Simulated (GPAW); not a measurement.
Here is a GPAW 26.7.0 calculation.

File run.py:

```python
from ase import Atoms
from ase.filters import FrechetCellFilter
from ase.io import write
from ase.optimize import BFGS
from ase.units import GPa
from gpaw import GPAW, PW, setup_paths

setup_paths.insert(0, '.')

atoms = Atoms(['Ir', 'Ir', 'Ir', 'Rh'],
              cell=[[3.84033585, 0.0, 0.0],
                    [0.0, 3.84033585, 0.0],
                    [0.0, 0.0, 3.84033585]],
              scaled_positions=[[0.5, 0.5, 0.0],
                                [0.0, 0.5, 0.5],
                                [0.5, 0.0, 0.5],
                                [0.0, 0.0, 0.0]],
              pbc=True)

calc = GPAW(mode=PW(600),
            xc='PBEsol',
            kpts={'size': (6, 6, 6), 'gamma': True},
            occupations={'name': 'fermi-dirac', 'width': 0.05},
            nbands=52,
            convergence={'density': 1e-05, 'forces': 0.0001},
            maxiter=150,
            txt='gpaw.txt')
atoms.calc = calc
opt = BFGS(FrechetCellFilter(atoms, scalar_pressure=30 * GPa), trajectory='relax.traj', logfile='-')
done = opt.run(fmax=0.02, steps=60)
calc.write('gs.gpw')
write('result.traj', atoms)
print('Converged:', done)
print('Cell:', atoms.cell.cellpar().round(4))
print('Volume:', round(atoms.get_volume(), 4))
print(atoms.get_scaled_positions().round(5))
```

Potentials or basis: PAW data sets generated in the run's folder for this functional, pw.

Launch:

```bash
$ gpaw-setup -f PBEsol Ir Rh
$ OMP_NUM_THREADS=1 python run.py
```

(1) Predict the band gap on the k mesh.

(2) Estimate the relaxed volume.

(3) What does it give for the space group after relaxing (to 0.05 Å)?

(4) Estimate the relaxed cell.

Results:

(1) none (metal or under the smearing width).

(2) 12.95 Å³/atom.

(3) Pm-3m (No. 221).

(4) a = 3.728 Å, b = 3.728 Å, c = 3.728 Å, α = 90.00°, β = 90.00°, γ = 90.00°.

Caveat: the real-space grid changes only in steps as the cell moves.

Run time: the PBEsol cell relaxation behind this (4 atoms in its input) took 3.7 min of wall time on one thread of Arm Neoverse V1. The host was shared with other jobs.
